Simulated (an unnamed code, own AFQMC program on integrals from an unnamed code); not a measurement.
# FeHO+ (triplet): AFQMC on the coupled-cluster ladder at distance Fe1–O2 = 5.678 Å, def2-TZVP

Aim: compute FeHO+ (triplet) with auxiliary-field quantum Monte Carlo on the same integrals as coupled cluster, and set the energies side by side.

The runs use the unnamed code, Gaussian basis, and an in-house AFQMC program on its integrals; all values are calculated; def2-TZVP, frozen cores.

To be run: CCSD(T) on UHF; CCSDT(Q) on UHF; PBE (unrestricted); PBE0 (unrestricted); B3LYP (unrestricted); wB97M-V (unrestricted); Phaseless AFQMC, CISD trial on UHF; CCSD(T) on ROHF; Phaseless AFQMC, CISD trial on ROHF.

16 further runs of the same task are left out: 2 for a known fault of the program, 14 that didn't finish.

## (1) The system

The geometry derives from a PBE0/def2-TZVP stationary point (not a proven minimum). One bond is set to the value named and the two fragments are kept rigid.

3 atoms, charge 1, spin multiplicity 3.

Atoms are counted from 1 here; the program's logs count them from 0.

Bond lengths: O2–H3 0.966 Å.

## (2) CCSD(T) on UHF

in.yaml

```yaml
crystal:
  periodic: [false, false, false]
  atoms:
    - {symbol: Fe, position_ang: [0.000000, 0.020853, 4.020431]}
    - {symbol: O, position_ang: [0.000000, -0.328456, -1.646814]}
    - {symbol: H, position_ang: [0.000000, 0.307604, -2.373618]}
basis:
  gaussian: {orbitals: def2-TZVP}
total_charge: 1
magnetization: {spin_polarized: true, initial_magnetization: 2}
correlation: {method: ccsd_t, electrons: outside_noble_gas, hamiltonian_folder: ham}
```

On the command line:

```
> dft run in.yaml --threads 1 --pin off --events-out ev --progress --plain --max-ram 16896MiB --backend cuda --devices 0, --max-vram 18GiB
```

Standard output, cut to the lines that bear on the results:

```text
Functional definition: HF
  name "HF"
  cite "Fock, Z. Phys. 61, 126 (1930) doi:10.1007/BF01340294"
  parent pbe
[...]
695 factors; integrals over basis functions are off by at most 1.3e-3 eV
[...]
mean field -36397.69872574 eV, -1337.5907569248 hartree, gradient 3.1e-11 eV, S^2 4.013517; 48 other end points of the search recorded, 0 dependent functions left out
determinant -36397.69872574 eV, -1337.5907569248 hartree, with singles and doubles -36406.66358218 eV, -1337.9202093224 hartree
determinant -36397.69695968 eV, -1337.5906920231 hartree, with singles and doubles -36406.66185668 eV, -1337.9201459114 hartree
determinant -36397.69694563 eV, -1337.5906915067 hartree, with singles and doubles -36406.66181324 eV, -1337.9201443151 hartree
determinant -36397.69578924 eV, -1337.5906490103 hartree, with singles and doubles -36406.66050639 eV, -1337.9200962891 hartree
determinant -36397.68270720 eV, -1337.5901682543 hartree, with singles and doubles -36406.64982524 eV, -1337.9197037640 hartree
determinant -36397.68269549 eV, -1337.5901678237 hartree, with singles and doubles -36406.64968009 eV, -1337.9196984298 hartree
determinant -36397.68266521 eV, -1337.5901667110 hartree, with singles and doubles -36406.64965946 eV, -1337.9196976718 hartree
determinant -36397.68133318 eV, -1337.5901177598 hartree, with singles and doubles -36406.64833208 eV, -1337.9196488913 hartree
[...]
determinant -36396.90393867 eV, -1337.5615490384 hartree, with singles and doubles -36407.00556777 eV, -1337.9327770608 hartree
determinant -36396.88849479 eV, -1337.5609814863 hartree, with singles and doubles -36406.98999728 eV, -1337.9322048560 hartree
determinant -36396.88823015 eV, -1337.5609717612 hartree, with singles and doubles -36406.98973223 eV, -1337.9321951155 hartree
determinant -36396.73799357 eV, -1337.5554506686 hartree, with singles and doubles -36406.97509578 eV, -1337.9316572360 hartree
determinant -36396.52685036 eV, -1337.5476912986 hartree, with singles and doubles -36406.77484880 eV, -1337.9242982950 hartree
determinant -36396.52682832 eV, -1337.5476904887 hartree, with singles and doubles -36406.77481980 eV, -1337.9242972294 hartree
determinant -36396.52386855 eV, -1337.5475817191 hartree, with singles and doubles -36406.77208756 eV, -1337.9241968214 hartree
determinant -36396.51109076 eV, -1337.5471121440 hartree, with singles and doubles -36406.75895472 eV, -1337.9237141986 hartree
determinant -36396.51068916 eV, -1337.5470973855 hartree, with singles and doubles -36406.75856892 eV, -1337.9237000204 hartree
10 core orbitals not correlated: weight in the atoms' cores, before any rotation towards them, 0.999 or more for the frozen orbitals, at most 0.000 for the correlated occupied ones
reference -36396.90425888 eV, -1337.5615608060 hartree; 8, 6 occupied and 64, 66 virtual orbitals, 695 factors
second order -9.81227059 eV of doubles, -0.00000000 eV of singles
cycle   1  -10.10162900 eV  change    1.5e-6 eV  update   6.7e-6
perturbative correction -0.22948347 eV, -0.0084333618 hartree
Total energy: -36407.23537135 eV, -1337.9412221865 hartree
```

Wall time 32 s (1 × NVIDIA H100 80GB HBM3 with 1 thread of AMD EPYC 7R13 (Zen 3), shared host); peak host memory 1.9 GiB.

From the report: ⟨S²⟩ of the determinant 3.014 (pure triplet: 2.00); correlation -10.3311 eV; T1 0.011; largest double amplitude 0.03. The determinant is far from a pure spin state, so its energy mixes those of several spin states (harmless only where they are near-degenerate, as at dissociation).

This run also writes the integrals to the folder ham.

## (3) CCSDT(Q) on UHF

Changes to in.yaml since step 2:

```diff
@@ -10,2 +10,2 @@
 magnetization: {spin_polarized: true, initial_magnetization: 2}
-correlation: {method: ccsd_t, electrons: outside_noble_gas, hamiltonian_folder: ham}
+correlation: {method: ccsdt_q, electrons: outside_noble_gas}
```

Same command.

Standard output, cut to the lines that bear on the results:

```text
Functional definition: HF
  name "HF"
  cite "Fock, Z. Phys. 61, 126 (1930) doi:10.1007/BF01340294"
  parent pbe
[...]
1088 factors; integrals over basis functions are off by at most 2.3e-7 eV
[...]
mean field -36397.69872981 eV, -1337.5907570742 hartree, gradient 2.3e-9 eV, S^2 4.013517; 79 other end points of the search recorded, 0 dependent functions left out
determinant -36397.69872981 eV, -1337.5907570742 hartree, with singles and doubles -36406.66678131 eV, -1337.9203268881 hartree
determinant -36397.69862962 eV, -1337.5907533921 hartree, with singles and doubles -36406.66682378 eV, -1337.9203284489 hartree
determinant -36397.69706434 eV, -1337.5906958694 hartree, with singles and doubles -36406.66554501 eV, -1337.9202814548 hartree
determinant -36397.69696360 eV, -1337.5906921671 hartree, with singles and doubles -36406.66541804 eV, -1337.9202767887 hartree
[...]
determinant -36396.52387012 eV, -1337.5475817768 hartree, with singles and doubles -36406.77210364 eV, -1337.9241974122 hartree
determinant -36396.51109232 eV, -1337.5471122015 hartree, with singles and doubles -36406.75897261 eV, -1337.9237148559 hartree
determinant -36396.51069073 eV, -1337.5470974432 hartree, with singles and doubles -36406.75858545 eV, -1337.9237006282 hartree
10 core orbitals not correlated: weight in the atoms' cores, before any rotation towards them, 0.999 or more for the frozen orbitals, at most 0.000 for the correlated occupied ones
reference -36396.90426046 eV, -1337.5615608642 hartree; 8, 6 occupied and 64, 66 virtual orbitals, 1088 factors
second order -9.81230100 eV of doubles, -0.00000000 eV of singles
cycle   1  -9.87150614 eV  change   -5.9e-2 eV  update   7.6e-2
[...]
cycle  46  -10.34429237 eV  change   -1.1e-9 eV  update   1.5e-6
perturbative correction -0.00952662 eV, -0.0003500970 hartree
Total energy: -36407.25807946 eV, -1337.9420566943 hartree
```

It took 92 s on 1 × NVIDIA H100 80GB HBM3 with 1 thread of AMD EPYC 7R13 (Zen 3), shared host; peak host memory 1.9 GiB.

From the report: ⟨S²⟩ of the determinant 3.014 (pure triplet: 2.00); correlation -10.3538 eV; T1 0.010; largest double amplitude 0.04. The determinant is far from a pure spin state, so its energy mixes those of several spin states (harmless only where they are near-degenerate, as at dissociation).

## (4) PBE (unrestricted)

Changes to in.yaml since step 3:

```diff
@@ -10,2 +10,3 @@
 magnetization: {spin_polarized: true, initial_magnetization: 2}
-correlation: {method: ccsdt_q, electrons: outside_noble_gas}
+hamiltonian: {xc: {name: PBE}}
+output: {orbitals: {seedname: orbitals}}
```

On the command line:

```
> dft run in.yaml --threads 1 --pin off --events-out ev --progress --plain --max-ram 5632MiB --backend cpu
```

Standard output, cut to the lines that bear on the results:

```text
Functional definition: PBE
  name "PBE"
  cite "Perdew, Burke & Ernzerhof, Phys. Rev. Lett. 77, 3865 (1996) doi:10.1103/PhysRevLett.77.3865"
  parent pbe
[...]
631 factors; their error is unknown
[...]
mean field -36431.08601362 eV, -1338.8177171235 hartree, gradient 5.0e-6 eV, S^2 3.216475; 25 other end points of the search recorded, 0 dependent functions left out
reference -36431.08605823 eV, -1338.8177187630 hartree; 18, 16 occupied and 64, 66 virtual orbitals, 631 factors
Total energy: -36431.08605823 eV, -1338.8177187630 hartree
```

It took 3 min on 1 thread of AMD EPYC 7R13 (Zen 3), shared host; peak memory 1.9 GiB.

From the report: ⟨S²⟩ of the determinant 3.216 (pure triplet: 2.00). The determinant is far from a pure spin state, so its energy mixes those of several spin states (harmless only where they are near-degenerate, as at dissociation).

## (5) PBE0 (unrestricted)

Changes to in.yaml since step 4:

```diff
@@ -10,3 +10,3 @@
 magnetization: {spin_polarized: true, initial_magnetization: 2}
-hamiltonian: {xc: {name: PBE}}
+hamiltonian: {xc: {name: PBE0}}
 output: {orbitals: {seedname: orbitals}}
```

The command is unchanged.

Standard output, cut to the lines that bear on the results:

```text
Functional definition: PBE0
  name "PBE0"
  cite "Adamo & Barone, J. Chem. Phys. 110, 6158 (1999) doi:10.1063/1.478522"
  cite "Perdew, Burke & Ernzerhof, Phys. Rev. Lett. 77, 3865 (1996) doi:10.1103/PhysRevLett.77.3865"
  parent pbe
[...]
726 factors; their error is unknown
[...]
mean field -36431.86916310 eV, -1338.8464973359 hartree, gradient 9.0e-6 eV, S^2 3.006243; 13 other end points of the search recorded, 0 dependent functions left out
reference -36431.86919317 eV, -1338.8464984411 hartree; 18, 16 occupied and 64, 66 virtual orbitals, 726 factors
Total energy: -36431.86919317 eV, -1338.8464984411 hartree
```

It took 2.1 min on 1 thread of AMD EPYC 7R13 (Zen 3), shared host; peak memory 1.9 GiB.

From the report: ⟨S²⟩ of the determinant 3.006 (pure triplet: 2.00). The determinant is far from a pure spin state, so its energy mixes those of several spin states (harmless only where they are near-degenerate, as at dissociation).

## (6) B3LYP (unrestricted)

Changes to in.yaml since step 5:

```diff
@@ -10,3 +10,2 @@
 magnetization: {spin_polarized: true, initial_magnetization: 2}
-hamiltonian: {xc: {name: PBE0}}
-output: {orbitals: {seedname: orbitals}}
+hamiltonian: {xc: {name: B3LYP}}
```

Same command.

Standard output, cut to the lines that bear on the results:

```text
Functional definition: B3LYP
  name "B3LYP"
  cite "Stephens, Devlin, Chabalowski & Frisch, J. Phys. Chem. 98, 11623 (1994) doi:10.1021/j100096a001"
  cite "Becke, Phys. Rev. A 38, 3098 (1988) doi:10.1103/PhysRevA.38.3098"
  cite "Lee, Yang & Parr, Phys. Rev. B 37, 785 (1988) doi:10.1103/PhysRevB.37.785"
  cite "Vosko, Wilk & Nusair, Can. J. Phys. 58, 1200 (1980) doi:10.1139/p80-159"
[...]
708 factors; their error is unknown
[...]
mean field -36441.04960889 eV, -1339.1838724963 hartree, gradient 1.7e-6 eV, S^2 3.006731; 22 other end points of the search recorded, 0 dependent functions left out
reference -36441.04985563 eV, -1339.1838815636 hartree; 18, 16 occupied and 64, 66 virtual orbitals, 708 factors
Total energy: -36441.04985563 eV, -1339.1838815636 hartree
```

Wall time 4.6 min (1 thread of AMD EPYC 7R13 (Zen 3), shared host); peak memory 1.9 GiB.

From the report: ⟨S²⟩ of the determinant 3.007 (pure triplet: 2.00). The determinant is far from a pure spin state, so its energy mixes those of several spin states (harmless only where they are near-degenerate, as at dissociation).

## (7) wB97M-V (unrestricted)

Changes to in.yaml since step 6:

```diff
@@ -10,2 +10,3 @@
 magnetization: {spin_polarized: true, initial_magnetization: 2}
-hamiltonian: {xc: {name: B3LYP}}
+hamiltonian: {xc: {name: wB97M-V}}
+output: {orbitals: {seedname: orbitals}}
```

Same command.

Standard output:

```text
Functional definition: wB97M-V
  name "wB97M-V"
  cite "Mardirossian & Head-Gordon, J. Chem. Phys. 144, 214110 (2016) doi:10.1063/1.4952647"
  cite "Becke, J. Chem. Phys. 107, 8554 (1997) doi:10.1063/1.475007"
  cite "Vydrov & Van Voorhis, J. Chem. Phys. 133, 244103 (2010) doi:10.1063/1.3521275"
  # Of w^i u^j: cxij and so on, Table III.
  parameter omega = 0.3/bohr
  parameter cx = 0.15
  parameter cx01 = 1.007
  parameter cx10 = 0.259
  parameter css00 = 0.443
  parameter css04 = -1.437
  parameter css10 = -4.535
  parameter css20 = -3.390
  parameter css43 = 4.278
  parameter cos00 = 1.000
  parameter cos10 = 1.358
  parameter cos20 = 2.924
  parameter cos21 = -8.812
  parameter cos60 = -1.390
  parameter cos61 = 9.142
  parameter b = 6.0
  parameter c = 0.01
  gx(w, u) = 1 - cx + cx01*u + cx10*w
  gss(w, u) = css00 + css04*u^4 + css10*w + css20*w^2 + css43*w^4*u^3
  gos(w, u) = cos00 + cos10*w + (cos20 + cos21*u)*w^2 + (cos60 + cos61*u)*w^6
  exchange = spin_sum(e_x_unif_sr(omega)*gx(b97_w, b97_u_x)) + cx*exact_x_sr(omega) + exact_x_lr(omega)
  correlation = spin_sum(e_c_pw_mod_same_spin*gss(b97_w, b97_u_same))
      + integral(e_c_pw_mod_opposite_spin*gos(b97_w_opposite, b97_u_opposite)) + vv10(b, c)
686 factors; their error is unknown
124 factors; integrals over basis functions are off by at most 8.5e-5 eV
mean field evaluation 1: about -36406.3580 eV, gradient 7.7e1 eV
mean field evaluation 2: about -35941.0350 eV, gradient 1.6e2 eV
mean field evaluation 4: about -36418.4765 eV, gradient 4.0e1 eV
mean field evaluation 8: about -36418.8376 eV, gradient 3.9e1 eV
mean field evaluation 16: about -36436.3286 eV, gradient 2.1e-1 eV
mean field evaluation 32: about -36436.3483 eV, gradient 1.7e-1 eV
mean field evaluation 64: about -36436.3471 eV, gradient 1.3e-5 eV
mean field evaluation 96: about -36436.8546 eV, gradient 6.9e0 eV
mean field evaluation 128: about -36407.5727 eV, gradient 7.2e1 eV
mean field evaluation 160: about -36437.6056 eV, gradient 3.0e-4 eV
mean field evaluation 192: about -36436.3432 eV, gradient 1.5e-1 eV
Error: SIGTERM received: run cancelled behind 210 evaluations of the mean field
```

Wall time 5 min (1 thread of AMD EPYC 7R13 (Zen 3), shared host).

The run was cut at its time limit; it gives no energy for the table.

(Continued in part 2 of 2.)
